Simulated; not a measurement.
# K: energy and stress against strain

This session takes K and sets out to see how energy and stress answer to the strain pattern (0, 0, 1, 0, 0, 0).

Computed with an electronic-structure code (DFT LDA, scalar-relativistic, plane waves, PAW, unless a step's input says otherwise).

### Step 1. The starting structure

It takes space group I4_1/amd (No. 141, tetragonal). Conventional cell: a = 4.416 Å, b = 4.416 Å, c = 16.092 Å, α = 90.00°, β = 90.00°, γ = 90.00°. K (site symmetry -4m2) has 4 K at 4.42 Å as nearest neighbours.

Structure file:

```cif
data_structure
_symmetry_space_group_name_H-M 'I4_1/amd:1'
_symmetry_Int_Tables_number 141
_cell_length_a 4.4162
_cell_length_b 4.4162
_cell_length_c 16.0917
_cell_angle_alpha 90.000
_cell_angle_beta 90.000
_cell_angle_gamma 90.000
_cell_volume 313.84
loop_
_atom_site_label
_atom_site_type_symbol
_atom_site_symmetry_multiplicity
_atom_site_Wyckoff_symbol
_atom_site_fract_x
_atom_site_fract_y
_atom_site_fract_z
_atom_site_occupancy
K1 K 4 b 0.50000 0.00000 0.25000 1
```

The structure comes from the Materials Project (structure only).

### Step 2. Probe: one point at the start

Input file input.yaml:

```yaml
crystal:
  lattice:
    - [-2.2081090471, 2.2081090471, 8.0458679461]
    - [2.2081090471, -2.2081090471, 8.0458679461]
    - [2.2081090471, 2.2081090471, -8.0458679461]
  atoms:
    - { symbol: K, position: [0.25, 0.75, 0.5] }
    - { symbol: K, position: [0.5, 0.5, 0.0] }
basis:
  ecutwfc: 420
kpoints:
  mp_grid: { grid: [6, 6, 6] }
hamiltonian:
  xc: lda
scf:
  occupations: { method: gaussian, width: 0.1 }
output:
  forces: true
  stress: true
  eigenvalues: true
```

What it wrote, cut to the lines that bear on the results:

```text
Warning: RAYON_NUM_THREADS=1 ignored (pool sized by the plan → 1); use --threads N
[...]
Pseudopotentials: kind: paw
Pseudopotential: K, paw, valence charge 9, recommended cutoff 420 eV (normal), K.paw
Functional definition: SPW92
[...]
Crystal: 2 atoms, lattice volume = 156.918 Å³
Basis set: ecut = 420 eV, 3091 PW (Γ), FFT grids on a1+a3, a2+a3, a3
Bands: 13, of which v1, the nominal top of the filled ones, is band 9 counted from 1 (8 counted from 0)
Symmetry: 16 space group operations
Space group: I41/amd (ITA 141), of the structure as read, at distance tolerance 5.4e-5 Å
k-points: 30 of 216
[...]
SCF iter   1: F=—  HF=-2992.332260 eV  |F-HF|=—  |Δ(HF+E_count)|=         —  Δρ=3.00e-3  dr2=4.48e-3  ethr=1.77e-3  ⟨swp⟩=5.9  Hψ=2536  notcnv=0
[...]
SCF iter   6: F=-2992.331817 eV  HF=-2992.331817 eV  |F-HF|=2.25e-8  |Δ(HF+E_count)|=   1.24e-8  Δρ=4.46e-6  dr2=4.91e-8  ethr=5.56e-10  ⟨swp⟩=6.1  Hψ=1965  notcnv=0
[...]
SCF converged after 6 iterations
Free energy (F): -2992.331817 eV
[...]
E sigma→0 (E₀):  -2992.327923 eV
Entropy (-TS):   -0.007787 eV (-3.894 meV/atom)
Fermi energy:    1.348156 eV
[...]
--- Forces (eV/Å), atoms counted from 1 ---
  atom   1  K      0.00000000    -0.00000000     0.00000000
  atom   2  K     -0.00000000    -0.00000000     0.00000000
[...]
--- Stress (GPa, compression-positive) ---
       -0.431799       0.000000       0.000000
        0.000000      -0.431799       0.000000
        0.000000       0.000000      -0.483858
  P = ⅓ Tr σ = -0.4492 GPa (-4.492 kbar)
--- Band table (eV; the first three rows and the last of 30) ---
  k-point 0: bands = ["-30.6540", "-30.6503", "-14.3603", "-14.2961", "-14.2961", "-14.2925", "-14.2925", "-14.2905", "-0.7485", "1.4995", "1.7977", "4.3724", "4.3756"]
[...]
```

Run time: 2.1 s. Hardware: 1 thread of an x86-64 CPU, shared host; peak memory 0.41 GiB.

No relaxation comes first: the listed cell is the starting point.

### Step 3. The reference: the undisturbed cell on the scan's mesh

Edit input.yaml of step 2 so:

```diff
@@ -11,3 +11,3 @@
 kpoints:
-  mp_grid: { grid: [6, 6, 6] }
+  mp_grid: { grid: [16, 16, 16] }
 hamiltonian:
@@ -15,3 +15,3 @@
 scf:
-  occupations: { method: gaussian, width: 0.1 }
+  occupations: { method: gaussian, width: 0.15 }
 output:
```

What it wrote, cut to the lines that bear on the results:

```text
Warning: RAYON_NUM_THREADS=1 ignored (pool sized by the plan → 1); use --threads N
[...]
[... 3 set-up lines as earlier in the session ...]
[...]
Crystal: 2 atoms, lattice volume = 156.918 Å³
Basis set: ecut = 420 eV, 3091 PW (Γ), FFT grids on a1+a3, a2+a3, a3
Bands: 13, of which v1, the nominal top of the filled ones, is band 9 counted from 1 (8 counted from 0)
[... 2 set-up lines as earlier in the session ...]
k-points: 349 of 4096
[...]
SCF iter   1: F=—  HF=-2992.345155 eV  |F-HF|=—  |Δ(HF+E_count)|=         —  Δρ=3.00e-3  dr2=4.56e-3  ethr=1.77e-3  ⟨swp⟩=5.9  Hψ=29117  notcnv=0
[...]
SCF iter   6: F=-2992.344718 eV  HF=-2992.344718 eV  |F-HF|=2.93e-8  |Δ(HF+E_count)|=   4.39e-8  Δρ=4.65e-6  dr2=5.45e-8  ethr=5.56e-10  ⟨swp⟩=6.1  Hψ=24137  notcnv=0
[...]
SCF converged after 6 iterations
Free energy (F): -2992.344718 eV
[...]
E sigma→0 (E₀):  -2992.335588 eV
Entropy (-TS):   -0.018260 eV (-9.130 meV/atom)
Fermi energy:    1.330299 eV
[...]
--- Forces (eV/Å), atoms counted from 1 ---
  atom   1  K      0.00000000     0.00000000     0.00000000
  atom   2  K     -0.00000000     0.00000000     0.00000000
[...]
--- Stress (GPa, compression-positive) ---
       -0.427453      -0.000000       0.000000
       -0.000000      -0.427453       0.000000
        0.000000      -0.000000      -0.487880
  P = ⅓ Tr σ = -0.4476 GPa (-4.476 kbar)
--- Band table (eV; the first three rows and the last of 349) ---
  k-point 0: bands = ["-30.6541", "-30.6504", "-14.3609", "-14.2960", "-14.2960", "-14.2924", "-14.2924", "-14.2911", "-0.7485", "1.4991", "1.7979", "4.3723", "4.3755"]
[...]
```

It took 20 s on 1 thread of an x86-64 CPU, shared host; peak memory 0.86 GiB.

The reference gives a free energy of -2992.3447 eV, pressure -0.45 GPa, largest force 0.000 eV/Å and gap on the mesh none (metal).

### Step 4. Next: energy and stress against strain

The cell is strained by ε times the Voigt pattern (0, 0, 1, 0, 0, 0) (xx, yy, zz, yz, xz, xy; engineering shear), with fractional coordinates fixed (clamped ions). The stress on the pattern is the sum of the stress components weighted by it, tension positive.

### Step 5. ε = -0.1500

Edit input.yaml of step 3 so:

```diff
@@ -2,5 +2,5 @@
   lattice:
-    - [-2.2081090471, 2.2081090471, 8.0458679461]
-    - [2.2081090471, -2.2081090471, 8.0458679461]
-    - [2.2081090471, 2.2081090471, -8.0458679461]
+    - [-2.2081090471, 2.2081090471, 6.8389877542]
+    - [2.2081090471, -2.2081090471, 6.8389877542]
+    - [2.2081090471, 2.2081090471, -6.8389877542]
   atoms:
```

What it wrote, cut to the lines that bear on the results:

```text
Warning: RAYON_NUM_THREADS=1 ignored (pool sized by the plan → 1); use --threads N
[...]
[... 3 set-up lines as earlier in the session ...]
[...]
Crystal: 2 atoms, lattice volume = 133.381 Å³
Basis set: ecut = 420 eV, 2647 PW (Γ), FFT grids on a1+a3, a2+a3, a3
Bands: 13, of which v1, the nominal top of the filled ones, is band 9 counted from 1 (8 counted from 0)
[... 1 set-up line as earlier in the session ...]
Space group: I41/amd (ITA 141), of the structure as read, at distance tolerance 5.1e-5 Å
k-points: 349 of 4096
[...]
SCF iter   1: F=—  HF=-2992.331044 eV  |F-HF|=—  |Δ(HF+E_count)|=         —  Δρ=3.43e-3  dr2=6.73e-3  ethr=1.77e-3  ⟨swp⟩=5.8  Hψ=28744  notcnv=0
[...]
SCF iter   7: F=-2992.330410 eV  HF=-2992.330410 eV  |F-HF|=7.66e-9  |Δ(HF+E_count)|=   1.16e-7  Δρ=2.10e-6  dr2=9.50e-9  ethr=5.56e-10  ⟨swp⟩=5.0  Hψ=20037  notcnv=0
[...]
SCF converged after 7 iterations
Free energy (F): -2992.330410 eV
[...]
E sigma→0 (E₀):  -2992.322760 eV
Entropy (-TS):   -0.015299 eV (-7.649 meV/atom)
Fermi energy:    2.005044 eV
[...]
--- Forces (eV/Å), atoms counted from 1 ---
  atom   1  K     -0.00000000     0.00000000     0.00000000
  atom   2  K     -0.00000000     0.00000000     0.00000000
[...]
--- Stress (GPa, compression-positive) ---
       -0.216738      -0.000000       0.000000
       -0.000000      -0.216738       0.000000
        0.000000      -0.000000       0.857206
  P = ⅓ Tr σ = 0.1412 GPa (1.412 kbar)
--- Band table (eV; the first three rows and the last of 349) ---
  k-point 0: bands = ["-29.9420", "-29.9235", "-13.7402", "-13.5826", "-13.5826", "-13.5646", "-13.5646", "-13.5391", "-0.3158", "2.6743", "3.1012", "4.9785", "4.9794"]
[...]
```

Run time: 19 s. Hardware: 1 thread of an x86-64 CPU, shared host; peak memory 0.78 GiB.

### Step 6. At ε = 0.1125

Edit input.yaml of step 5 so:

```diff
@@ -2,5 +2,5 @@
   lattice:
-    - [-2.2081090471, 2.2081090471, 6.8389877542]
-    - [2.2081090471, -2.2081090471, 6.8389877542]
-    - [2.2081090471, 2.2081090471, -6.8389877542]
+    - [-2.2081090471, 2.2081090471, 8.95102809]
+    - [2.2081090471, -2.2081090471, 8.95102809]
+    - [2.2081090471, 2.2081090471, -8.95102809]
   atoms:
```

What it wrote, cut to the lines that bear on the results:

```text
Warning: RAYON_NUM_THREADS=1 ignored (pool sized by the plan → 1); use --threads N
[...]
[... 3 set-up lines as earlier in the session ...]
[...]
Crystal: 2 atoms, lattice volume = 174.572 Å³
Basis set: ecut = 420 eV, 3405 PW (Γ), FFT grids on a1+a3, a2+a3, a3
Bands: 13, of which v1, the nominal top of the filled ones, is band 9 counted from 1 (8 counted from 0)
[... 1 set-up line as earlier in the session ...]
Space group: I41/amd (ITA 141), of the structure as read, at distance tolerance 5.6e-5 Å
k-points: 349 of 4096
[...]
SCF iter   1: F=—  HF=-2992.266579 eV  |F-HF|=—  |Δ(HF+E_count)|=         —  Δρ=2.88e-3  dr2=6.74e-3  ethr=1.77e-3  ⟨swp⟩=6.1  Hψ=29083  notcnv=0
[...]
SCF iter   6: F=-2992.265938 eV  HF=-2992.265938 eV  |F-HF|=7.21e-8  |Δ(HF+E_count)|=   4.81e-7  Δρ=5.82e-6  dr2=9.29e-8  ethr=5.56e-10  ⟨swp⟩=4.3  Hψ=20905  notcnv=0
[...]
SCF converged after 6 iterations
Free energy (F): -2992.265938 eV
[...]
E sigma→0 (E₀):  -2992.256576 eV
Entropy (-TS):   -0.018724 eV (-9.362 meV/atom)
Fermi energy:    0.957707 eV
[...]
--- Forces (eV/Å), atoms counted from 1 ---
  atom   1  K     -0.00000000     0.00000000     0.00000000
  atom   2  K      0.00000000    -0.00000000     0.00000000
[...]
--- Stress (GPa, compression-positive) ---
       -0.459807       0.000000       0.000000
        0.000000      -0.459807       0.000000
        0.000000       0.000000      -0.866811
  P = ⅓ Tr σ = -0.5955 GPa (-5.955 kbar)
--- Band table (eV; the first three rows and the last of 349) ---
  k-point 0: bands = ["-31.1073", "-31.1062", "-14.7853", "-14.7555", "-14.7474", "-14.7474", "-14.7464", "-14.7464", "-0.9782", "0.7649", "1.1971", "3.9887", "3.9908"]
[...]
```

Run time: 25 s. Hardware: 1 thread of an x86-64 CPU, shared host; peak memory 0.91 GiB.

### Step 7. ε = -0.0750

Edit input.yaml of step 6 so:

```diff
@@ -2,5 +2,5 @@
   lattice:
-    - [-2.2081090471, 2.2081090471, 8.95102809]
-    - [2.2081090471, -2.2081090471, 8.95102809]
-    - [2.2081090471, 2.2081090471, -8.95102809]
+    - [-2.2081090471, 2.2081090471, 7.4424278501]
+    - [2.2081090471, -2.2081090471, 7.4424278501]
+    - [2.2081090471, 2.2081090471, -7.4424278501]
   atoms:
```

What it wrote, cut to the lines that bear on the results:

```text
Warning: RAYON_NUM_THREADS=1 ignored (pool sized by the plan → 1); use --threads N
[...]
[... 3 set-up lines as earlier in the session ...]
[...]
Crystal: 2 atoms, lattice volume = 145.150 Å³
Basis set: ecut = 420 eV, 2841 PW (Γ), FFT grids on a1+a3, a2+a3, a3
Bands: 13, of which v1, the nominal top of the filled ones, is band 9 counted from 1 (8 counted from 0)
[... 1 set-up line as earlier in the session ...]
Space group: I41/amd (ITA 141), of the structure as read, at distance tolerance 5.3e-5 Å
k-points: 349 of 4096
[...]
SCF iter   1: F=—  HF=-2992.362637 eV  |F-HF|=—  |Δ(HF+E_count)|=         —  Δρ=3.14e-3  dr2=4.50e-3  ethr=1.77e-3  ⟨swp⟩=5.8  Hψ=29177  notcnv=0
[...]
SCF iter   6: F=-2992.362181 eV  HF=-2992.362181 eV  |F-HF|=6.83e-8  |Δ(HF+E_count)|=   3.53e-7  Δρ=6.77e-6  dr2=8.28e-8  ethr=5.56e-10  ⟨swp⟩=3.7  Hψ=22366  notcnv=0
[...]
SCF converged after 6 iterations
Free energy (F): -2992.362181 eV
[...]
E sigma→0 (E₀):  -2992.353875 eV
Entropy (-TS):   -0.016612 eV (-8.306 meV/atom)
Fermi energy:    1.634485 eV
[...]
--- Forces (eV/Å), atoms counted from 1 ---
  atom   1  K      0.00000000     0.00000000     0.00000000
  atom   2  K      0.00000000     0.00000000     0.00000000
[...]
--- Stress (GPa, compression-positive) ---
       -0.361920      -0.000000       0.000000
       -0.000000      -0.361920       0.000000
        0.000000      -0.000000       0.053777
  P = ⅓ Tr σ = -0.2234 GPa (-2.234 kbar)
--- Band table (eV; the first three rows and the last of 349) ---
  k-point 0: bands = ["-30.3112", "-30.3028", "-14.0547", "-13.9528", "-13.9528", "-13.9448", "-13.9448", "-13.9346", "-0.5551", "2.0611", "2.3581", "4.6592", "4.6621"]
[...]
```

Run time: 19 s. Hardware: 1 thread of an x86-64 CPU, shared host; peak memory 0.82 GiB.

### Step 8. ε = 0.0375

Edit input.yaml of step 7 so:

```diff
@@ -2,5 +2,5 @@
   lattice:
-    - [-2.2081090471, 2.2081090471, 7.4424278501]
-    - [2.2081090471, -2.2081090471, 7.4424278501]
-    - [2.2081090471, 2.2081090471, -7.4424278501]
+    - [-2.2081090471, 2.2081090471, 8.3475879941]
+    - [2.2081090471, -2.2081090471, 8.3475879941]
+    - [2.2081090471, 2.2081090471, -8.3475879941]
   atoms:
```

What it wrote, cut to the lines that bear on the results:

```text
Warning: RAYON_NUM_THREADS=1 ignored (pool sized by the plan → 1); use --threads N
[...]
[... 3 set-up lines as earlier in the session ...]
[...]
Crystal: 2 atoms, lattice volume = 162.803 Å³
Basis set: ecut = 420 eV, 3203 PW (Γ), FFT grids on a1+a3, a2+a3, a3
Bands: 13, of which v1, the nominal top of the filled ones, is band 9 counted from 1 (8 counted from 0)
[... 1 set-up line as earlier in the session ...]
Space group: I41/amd (ITA 141), of the structure as read, at distance tolerance 5.5e-5 Å
k-points: 349 of 4096
[...]
SCF iter   1: F=—  HF=-2992.323855 eV  |F-HF|=—  |Δ(HF+E_count)|=         —  Δρ=2.95e-3  dr2=5.01e-3  ethr=1.77e-3  ⟨swp⟩=6.0  Hψ=29124  notcnv=0
[...]
SCF iter   6: F=-2992.323341 eV  HF=-2992.323341 eV  |F-HF|=5.19e-8  |Δ(HF+E_count)|=   2.14e-7  Δρ=5.47e-6  dr2=7.44e-8  ethr=5.56e-10  ⟨swp⟩=6.4  Hψ=24611  notcnv=0
[...]
SCF converged after 6 iterations
Free energy (F): -2992.323341 eV
[...]
E sigma→0 (E₀):  -2992.313902 eV
Entropy (-TS):   -0.018877 eV (-9.438 meV/atom)
Fermi energy:    1.196978 eV
[...]
--- Forces (eV/Å), atoms counted from 1 ---
  atom   1  K      0.00000000     0.00000000     0.00000000
  atom   2  K      0.00000000     0.00000000     0.00000000
[...]
--- Stress (GPa, compression-positive) ---
       -0.444653      -0.000000      -0.000000
       -0.000000      -0.444653       0.000000
        0.000000       0.000000      -0.666217
  P = ⅓ Tr σ = -0.5185 GPa (-5.185 kbar)
--- Band table (eV; the first three rows and the last of 349) ---
  k-point 0: bands = ["-30.8140", "-30.8115", "-14.5081", "-14.4556", "-14.4556", "-14.4554", "-14.4532", "-14.4532", "-0.8320", "1.2394", "1.5704", "4.2384", "4.2413"]
[...]
```

Run time: 23 s. Hardware: 1 thread of an x86-64 CPU, shared host; peak memory 0.87 GiB.

### Step 9. Results of the scan

The scan, with free energies counted from the undisturbed cell:

```csv
ε,ΔE (meV/atom),stress on the pattern (GPa),pressure (GPa)
-0.1500,7.2,-0.86,0.1
-0.0750,-8.7,-0.05,-0.2
0.0000,0.0,0.49,-0.4
0.0375,10.7,0.67,-0.5
0.1125,39.4,0.87,-0.6
```

### Step 10. Results

| quantity | value |
| --- | --- |
| slope of the stress at ε = 0, from the points at -0.0750, 0 and 0.0375 | 6 GPa |

In words: The slope of the stress at zero strain, 6 GPa, estimates C33 with clamped ions in this Cartesian frame; letting the atoms relax could not make it stiffer. The step is wide, so higher orders mix in. The undisturbed cell is not the lowest point: the energy is 8.7 meV/atom lower at ε = -0.0750; the cell was taken as given and not relaxed at this level.
